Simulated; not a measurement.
# CoO: debugging inputs, part 2 of 2

Aim, for CoO: alter the input in ways that users do by mistake, and trace each outcome to its cause.

DFT PBEsol, scalar-relativistic, plane waves, PAW.

The input of step 2, to which the differences refer:

```yaml
crystal:
  lattice:
    - [-1.5080001529, 1.5080001529, 2.1072499549]
    - [1.5080001529, -1.5080001529, 2.1072499549]
    - [1.5080001529, 1.5080001529, -2.1072499549]
  atoms:
    - { symbol: Co, position: [0.0, 0.0, 0.0], spin: 2.71 }
    - { symbol: O, position: [0.5, 0.5, 0.0], spin: 0.36 }
basis:
  ecutwfc: 420
kpoints:
  mp_grid: { grid: [20, 20, 20] }
hamiltonian:
  xc: pbesol
scf:
  occupations: { method: gaussian, width: 0.1 }
output:
  forces: true
  stress: true
  eigenvalues: true
  populations: true
  write_density: true
  write_potential: true
  elf: true
  volumetric_format: npy
magnetization:
  spin_polarized: true
```

**5. Trial 3: an altered input**

Contents of input.yaml:

```yaml
crystal:
  lattice:
    - [-2.8497084206, 2.8497084206, 3.982126878]
    - [2.8497084206, -2.8497084206, 3.982126878]
    - [2.8497084206, 2.8497084206, -3.982126878]
  atoms:
    - { symbol: Co, position: [0.0, 0.0, 0.0], spin: 2.74 }
    - { symbol: O, position: [0.5, 0.5, 0.0], spin: 0.38 }
basis:
  ecutwfc: 420
kpoints:
  mp_grid: { grid: [6, 6, 6] }
hamiltonian:
  xc: pbesol
scf:
  occupations: { method: gaussian, width: 0.1 }
  max_iter: 98
output:
  forces: true
  stress: true
  eigenvalues: true
  populations: true
magnetization:
  spin_polarized: true
```

Started as:

```bash
$ dft run input.yaml --threads 1 --pin off --max-ram 2560MiB --backend cpu --events-out ev --progress --plain --runs-dir out
```

What it wrote:

```text
Warning: RAYON_NUM_THREADS=1 ignored (pool sized by the plan → 1); use --threads N
Engine: dft, x86_64-unknown-linux-gnu
Pseudopotentials: kind: paw
Pseudopotential: Co, paw, valence charge 17, recommended cutoff 420 eV (normal), Co.paw
Pseudopotential: O, paw, valence charge 6, recommended cutoff 420 eV (normal), O.paw
Functional definition: PBEsol
  exchange = pbesol_x
  correlation = pbesol_c
Crystal: 2 atoms, lattice volume = 129.353 Å³
Basis set: ecut = 420 eV, 2565 PW (Γ), exchange–correlation on 80×80×80 points (8 copies of the dense FFT grid, shifted against one another)
Bands: 18, of which v1, the nominal top of the filled ones, is band 12 counted from 1 (11 counted from 0)
Symmetry: 16 space group operations
Space group: I4/mmm (ITA 139), of the structure as read, at distance tolerance 5.1e-5 Å
Magnetic group: BNS 139.531 (UNI 1191), of the structure as read, at distance tolerance 5.1e-5 Å
k-points: 30 of 216
Non-local potential: Co, projectors of the file, l = 0: 3, l = 1: 2, l = 2: 3, l = 3: 1
Non-local potential: O, projectors of the file, l = 0: 2, l = 1: 2, l = 2: 1
PAW form: soft (Blöchl's): semilocal exchange-correlation on the pseudo side does not see the compensation charge
PAW frozen core: Co, regenerated for the run's functional, and the local potential with it (the file was generated under x = pbe(κ = 0.804, μ = 0.2195149727645171), c = pbe(β = 0.06672455060314922))
PAW frozen core: O, regenerated for the run's functional, and the local potential with it (the file was generated under x = pbe(κ = 0.804, μ = 0.2195149727645171), c = pbe(β = 0.06672455060314922))
PAW one-centre angular grid: Co, 590 points (default); XC on 64 Gauss nodes
PAW one-centre angular grid: O, 110 points (default); XC on 64 Gauss nodes
Starting moments: Σ|m| = 3.12 μB on 2 of 2 sites
Initial wavefunctions: pseudopotential atomic-orbital guess
Functional: x = pbesol(κ = 0.804, μ = 0.12345679012345678), c = pbesol(β = 0.046)
SCF iter   1: F=—  HF=-5644.707575 eV  |F-HF|=—  |Δ(HF+E_count)|=         —  Δρ=1.64e-1 (↑4.63e-2 ↓1.64e-1)  dr2=5.11e1  dr2_m=6.27e0  M=5.000 μB ∫|m|=5.000 μB  β_m=0.30  ethr=3.10e-3  ⟨swp⟩=5.5  Hψ=5572  notcnv=0
Mixer restart at iter 1: flushing history
preconditioner: auto → none  [metal: Δε(μ)=0.001 eV  Ē_g=6.873 eV  σ=0.100 eV  W_gap=0.01  n_scr=14 (ndim 8)  ℏωp=12.6 eV  f_vac=0.445  D(μ)=25.42/eV (n_scr^D=458)  sad-step TF]
SCF iter   2: F=—  HF=-5643.505067 eV  |F-HF|=—  |Δ(HF+E_count)|=    1.20e0  Δρ=4.67e-2 (↑2.99e-2 ↓4.67e-2)  dr2=3.32e0  dr2_m=1.40e0  M=5.000 μB ∫|m|=5.001 μB  β_m=0.33  ethr=3.10e-3  ⟨swp⟩=3.2  Hψ=3303  notcnv=0  defer=30
SCF iter   3: F=—  HF=-5641.503381 eV  |F-HF|=—  |Δ(HF+E_count)|=    2.00e0  Δρ=2.30e-2 (↑2.30e-2 ↓1.68e-2)  dr2=1.12e0  dr2_m=8.44e-2  M=4.320 μB ∫|m|=4.321 μB  β_m=0.33  ethr=3.10e-3  ⟨swp⟩=2.8  Hψ=2468  notcnv=0  defer=24
SCF iter   4: F=—  HF=-5642.210261 eV  |F-HF|=—  |Δ(HF+E_count)|=   7.07e-1  Δρ=2.01e-2 (↑1.17e-2 ↓2.01e-2)  dr2=3.60e-1  dr2_m=1.10e-1  M=4.534 μB ∫|m|=4.534 μB  β_m=0.46  ethr=3.10e-3  ⟨swp⟩=2.0  Hψ=2355  notcnv=0  defer=24
SCF iter   5: F=—  HF=-5642.599314 eV  |F-HF|=—  |Δ(HF+E_count)|=   3.89e-1  Δρ=1.62e-2 (↑4.43e-3 ↓1.62e-2)  dr2=1.61e-1  dr2_m=8.32e-2  M=4.664 μB ∫|m|=4.664 μB  β_m=0.40  ethr=1.57e-3  ⟨swp⟩=2.1  Hψ=2192  notcnv=0  defer=28
SCF iter   6: F=—  HF=-5642.798049 eV  |F-HF|=—  |Δ(HF+E_count)|=   1.99e-1  Δρ=5.99e-3 (↑2.70e-3 ↓5.99e-3)  dr2=4.09e-2  dr2_m=1.90e-2  M=5.000 μB ∫|m|=5.000 μB  β_m=0.59  ethr=7.02e-4  ⟨swp⟩=3.0  Hψ=2374  notcnv=0  defer=28
SCF iter   7: F=—  HF=-5642.797602 eV  |F-HF|=—  |Δ(HF+E_count)|=   4.46e-4  Δρ=3.76e-3 (↑1.10e-3 ↓3.76e-3)  dr2=5.34e-3  dr2_m=5.86e-3  M=5.000 μB ∫|m|=5.000 μB  β_m=0.79  ethr=1.78e-4  ⟨swp⟩=1.0  Hψ=1192  notcnv=0  defer=28
SCF iter   8: F=—  HF=-5642.807839 eV  |F-HF|=—  |Δ(HF+E_count)|=   1.02e-2  Δρ=5.17e-3 (↑6.67e-4 ↓5.17e-3)  dr2=1.11e-2  dr2_m=9.13e-3  M=5.000 μB ∫|m|=5.000 μB  β_m=0.90  ethr=2.32e-5  ⟨swp⟩=2.1  Hψ=1939  notcnv=0  defer=29
SCF iter   9: F=—  HF=-5642.817042 eV  |F-HF|=—  |Δ(HF+E_count)|=   9.20e-3  Δρ=4.91e-3 (↑7.28e-4 ↓4.91e-3)  dr2=1.03e-2  dr2_m=8.59e-3  M=5.000 μB ∫|m|=5.002 μB  β_m=0.10  ethr=2.32e-5  ⟨swp⟩=1.9  Hψ=1705  notcnv=0  defer=29
[... 34 lines left out ...]
SCF 1 converged in 41 iterations: F = -5642.877713 eV  dr2 = 8.00e-11
Symmetry: 8 space group operations
k-points: 46 of 216
Initial density: read from a saved state, or passed on in memory by an earlier SCF of this step, an earlier step, the calling program or the single point that the run made first
Starting moments: Σ|m| = 3.12 μB on 2 of 2 sites; this step starts from the density that it was given
Initial wavefunctions: those read from a saved state, or passed on in memory by an earlier step or the calling program
[... 2 lines left out ...]
preconditioner: auto → none  [metal: Δε(μ)=0.011 eV  Ē_g=6.948 eV  σ=0.100 eV  W_gap=0.06  n_scr=14 (ndim 8)  ℏωp=12.6 eV  f_vac=0.485  D(μ)=15.25/eV (n_scr^D=196)]
[... 7 lines left out ...]
SCF 2 converged in 8 iterations: F = -5643.000182 eV  dr2 = 1.73e-8
[... 2 lines left out ...]
preconditioner: auto → none  [metal: Δε(μ)=0.027 eV  Ē_g=6.911 eV  σ=0.100 eV  W_gap=0.15  n_scr=14 (ndim 8)  ℏωp=12.6 eV  f_vac=0.489  D(μ)=8.96/eV (n_scr^D=112)]
[... 2 lines left out ...]
SCF 3 converged in 3 iterations: F = -5643.000182 eV  dr2 = 1.27e-8
Symmetry: 4 space group operations
k-points: 68 of 216
[... 22 lines left out ...]
SCF 4 converged in 21 iterations: F = -5643.032771 eV  dr2 = 2.28e-8
[... 2 lines left out ...]
preconditioner: auto → none  [metal: Δε(μ)=0.007 eV  Ē_g=6.925 eV  σ=0.100 eV  W_gap=0.04  n_scr=14 (ndim 8)  ℏωp=12.6 eV  f_vac=0.488  D(μ)=7.88/eV (n_scr^D=64)]
[... 2 lines left out ...]
SCF 5 converged in 3 iterations: F = -5643.032771 eV  dr2 = 4.14e-8
[... 2 lines left out ...]
eigensolver tolerance schedule: the retry pair's looser diagonalisation over-reported the residual by 6673.92 of it (diagonalisation noise at an unbounded share of the residual, at the tolerance the schedule requests for it); recorded, not acted on — ethr = c·dr2/N_el stays at c = 1.0e-1
[... 3 lines left out ...]
an SCF from an earlier converged SCF that another search, or another magnetic order, replaced, along what its orbitals showed of its open shells (or to have them read), with 12 of the crystal's symmetry operations given up (68 k-points in place of 30), reached no lower state that the run goes on to. This is no proof of a minimum
Symmetry: 2 space group operations
k-points: 112 of 216
iter 1 solved again at ethr=4.35e-10 eV; its pass at ethr=4.35e-6 eV (dr2=6.72e-7 eV) is discarded
SCF iter   1: F=—  HF=-5643.032771 eV  |F-HF|=—  |Δ(HF+E_count)|=         —  Δρ=5.47e-6 (↑3.39e-6 ↓5.47e-6)  dr2=4.16e-8  dr2_m=1.44e-8  M=1.614 μB ∫|m|=4.511 μB  ethr=4.35e-10  ⟨swp⟩=1.8  Hψ=41190  notcnv=0
SCF iter   2: F=—  HF=-5643.092052 eV  |F-HF|=—  |Δ(HF+E_count)|=   5.93e-2  Δρ=3.76e-2 (↑2.10e-2 ↓3.76e-2)  dr2=2.68e0  dr2_m=5.19e-1  M=2.435 μB ∫|m|=4.635 μB  ethr=4.35e-6  ⟨swp⟩=1.0  Hψ=22267  notcnv=0
SCF iter   3: F=—  HF=-5643.032861 eV  |F-HF|=—  |Δ(HF+E_count)|=   5.92e-2  Δρ=3.60e-3 (↑1.73e-3 ↓3.60e-3)  dr2=2.26e-2  dr2_m=3.55e-3  M=1.533 μB ∫|m|=4.490 μB  ethr=4.35e-6  ⟨swp⟩=1.0  Hψ=12437  notcnv=0
SCF iter   4: F=—  HF=-5643.032618 eV  |F-HF|=—  |Δ(HF+E_count)|=   2.43e-4  Δρ=4.29e-4 (↑2.64e-4 ↓4.29e-4)  dr2=3.88e-4  dr2_m=6.59e-5  M=1.623 μB ∫|m|=4.511 μB  ethr=4.35e-6  ⟨swp⟩=1.0  Hψ=11059  notcnv=0
an SCF along what the orbitals of the run's state read of its open shells (or to have them read: on a GPU, or by another smearing), with 14 of the crystal's symmetry operations given up (112 k-points in place of 30), reached no lower state that the run goes on to. This is no proof of a minimum
iter 1 solved again at ethr=4.35e-10 eV; its pass at ethr=4.35e-6 eV (dr2=1.00e-6 eV) is discarded
SCF iter   1: F=—  HF=-5643.032771 eV  |F-HF|=—  |Δ(HF+E_count)|=         —  Δρ=5.47e-6 (↑3.39e-6 ↓5.47e-6)  dr2=4.16e-8  dr2_m=1.45e-8  M=1.614 μB ∫|m|=4.511 μB  ethr=4.35e-10  ⟨swp⟩=1.9  Hψ=25005  notcnv=0
SCF iter   2: F=—  HF=-5643.028662 eV  |F-HF|=—  |Δ(HF+E_count)|=   4.11e-3  Δρ=1.35e-2 (↑8.24e-3 ↓1.35e-2)  dr2=3.71e-1  dr2_m=6.88e-2  M=1.907 μB ∫|m|=4.543 μB  ethr=4.35e-6  ⟨swp⟩=1.5  Hψ=14466  notcnv=0
SCF iter   3: F=—  HF=-5643.026984 eV  |F-HF|=—  |Δ(HF+E_count)|=   1.68e-3  Δρ=3.28e-3 (↑1.93e-3 ↓3.28e-3)  dr2=2.20e-2  dr2_m=3.84e-3  M=1.540 μB ∫|m|=4.510 μB  ethr=4.35e-6  ⟨swp⟩=1.0  Hψ=7431  notcnv=0
SCF iter   4: F=—  HF=-5643.031692 eV  |F-HF|=—  |Δ(HF+E_count)|=   4.71e-3  Δρ=5.18e-4 (↑3.52e-4 ↓5.18e-4)  dr2=5.24e-4  dr2_m=1.40e-4  M=1.604 μB ∫|m|=4.513 μB  ethr=4.35e-6  ⟨swp⟩=1.0  Hψ=7448  notcnv=0
an SCF along what the orbitals of the run's state read of its open shells (or to have them read: on a GPU, or by another smearing), with 12 of the crystal's symmetry operations given up (68 k-points in place of 30), reached no lower state that the run goes on to. This is no proof of a minimum
at 2 of the mixer's solves, all of them in the SCFs whose states led to this one, it left a direction of its history that read negative out of its fit and stepped the other way along it
SCF converged after 3 iterations
Stability not told: the SCF's own minimisation came to no verdict on its close; the lowest value that the minimisation read is 2.1e-2 (residual 5.1e-5): no lower mode is shown, and none is ruled out
Magnetization: 1.6140 μB (12.3070 up, 10.6930 down)
Absolute magnetization: 4.5108 μB (∫|ρ↑−ρ↓|, with the PAW one-centre terms)
Spin contamination: 1.3632 ħ² per cell (⟨S²⟩ above its minimum at these occupations)
Per-site moments (μB) at R_I (Å): [(2.8394247359649385, 1.642627337175), (-1.4385274498675993, 1.642627337175)]
Free energy (F): -5643.032771 eV
Harris-Foulkes:  -5643.032771 eV  (|F-HF|=3.24e-8)
Internal energy: -5642.993393 eV  (E = F + TS)
E sigma→0 (E₀):  -5643.013082 eV
Entropy (-TS):   -0.039378 eV (-19.689 meV/atom)
Fermi energy:    -2.251043 eV
--- Per-component energies (eV) ---
  E_band       = -636.790737
  E_kinetic    = 609.578336
  E_local      = -5811.073336  (includes V_loc(G=0)·N_el)
  E_nonlocal   = 528.662661
  E_hartree    = 2430.595927
  E_xc         = -217.623981
  E_vxc        = -280.366038  (∫ρ·V_xc dr)
  E_paw        = -1647.692591  (= ΣΔE_a)
  E_vpaw       = -544.775642  (= ΣTr[D̂ρ^β])
  E_aug_tail   = 0.002320  (compensation charges beyond the density's cutoff)
  E_ewald      = -1535.666436
  E_core_change = 0.223707  (= ΣΔE_core)
  E_smearing   = -0.039378  (= −TS)
  E_closure    = 0.000000  (closes the sum)
  Σ components = -5643.032771   (vs F -5643.032771, Δ=0.00e0)
--- Forces (eV/Å), atoms counted from 1 ---
  atom   1  Co    -0.00000000     0.00000000     0.00000000
  atom   2  O      0.00000000     0.00000000     0.00000000
  max |Σ_I F_I| component: 2.52e-29 eV/Å
--- Stress (GPa, compression-positive) ---
       -1.822892      -0.000000      -0.021975
       -0.000000      -1.552757      -0.000000
       -0.022025      -0.000000      -2.184305
  P = ⅓ Tr σ = -1.8533 GPa (-18.533 kbar)
--- Band table (eV; the first three rows and the last of 136) ---
  k-point 0 ↑: bands = ["-97.7552", "-61.2912", "-61.2412", "-61.2235", "-16.6711", "-4.9718", "-4.9673", "-4.2774", "-3.9483", "-3.9421", "-3.2509", "-2.4024", "-2.3204", "-1.7979", "2.9378", "2.9884", "3.0068", "4.6980"]
  k-point 1 ↑: bands = ["-97.7552", "-61.2912", "-61.2412", "-61.2235", "-16.6704", "-4.9747", "-4.9667", "-4.2757", "-3.9463", "-3.9405", "-3.2098", "-2.3494", "-2.3323", "-1.7516", "2.1228", "2.7448", "2.7693", "5.4784"]
  k-point 2 ↑: bands = ["-97.7551", "-61.2912", "-61.2412", "-61.2235", "-16.6691", "-4.9765", "-4.9644", "-4.2718", "-3.9450", "-3.9331", "-2.9920", "-2.3708", "-2.3408", "-1.7943", "1.3792", "2.4265", "2.4406", "4.7699"]
  k-point 67 ↓: bands = ["-95.2506", "-58.8042", "-58.7566", "-58.7519", "-19.0477", "-5.1909", "-4.2008", "-3.7757", "-2.5033", "-2.4726", "-2.2840", "-1.5489", "-1.5056", "-1.1918", "1.7706", "3.1243", "3.1373", "4.7464"]
--- Löwdin populations: 2 sites ---
  site symbol       q [e]    m [muB]
     0     Co     16.4916     3.0645
     1      O      6.4485    -1.4728
  spilling = 0.002605 (of n_electrons = 23.000000)
```

It took 24 min on 1 thread of Intel Xeon at 2.50GHz (Skylake/Cascade Lake), shared host; peak memory 1.2 GiB.

**Diagnosis.** The run finishes without an error. The fault is lattice vectors in bohr read as angstrom. Every length is 1.89 times too long, so the atoms are nearly free. It gives an energy at zero smearing 4.62 eV per atom above the sound run's, a pressure of -1.9 GPa against -9.1 and site moments Co +2.84, O -1.44 μB against Co +2.49, O +0.34. The cure is the vectors in angstrom.

**6. Results**

What follows sums up all 2 parts.

| quantity | value |
| --- | --- |
| trial 1 | a cutoff far under the potentials' need: converged, wrong result |
| trial 2 | too few bands for the starting moment: refused |
| trial 3 | lattice vectors in bohr read as angstrom: converged, wrong result |

The listed cell is far from this method's equilibrium (-9.1 GPa, forces up to 0.00 eV/Å), so its values are not those of the relaxed crystal. Of the 3 altered inputs in this session: 1 refused and 2 finished with a wrong result. Those that finish are the dangerous kind: their numbers look like results, and only the log's warnings or a comparison with a sound run give them away. In some runs cutoff or mesh lie under the advised values, so their numbers carry a basis error. With one magnetic atom in the cell only ferromagnetic order fits, and no U was applied, so an antiferromagnetic state was not tested. Without a U such compounds often come out metallic though many are antiferromagnetic insulators.
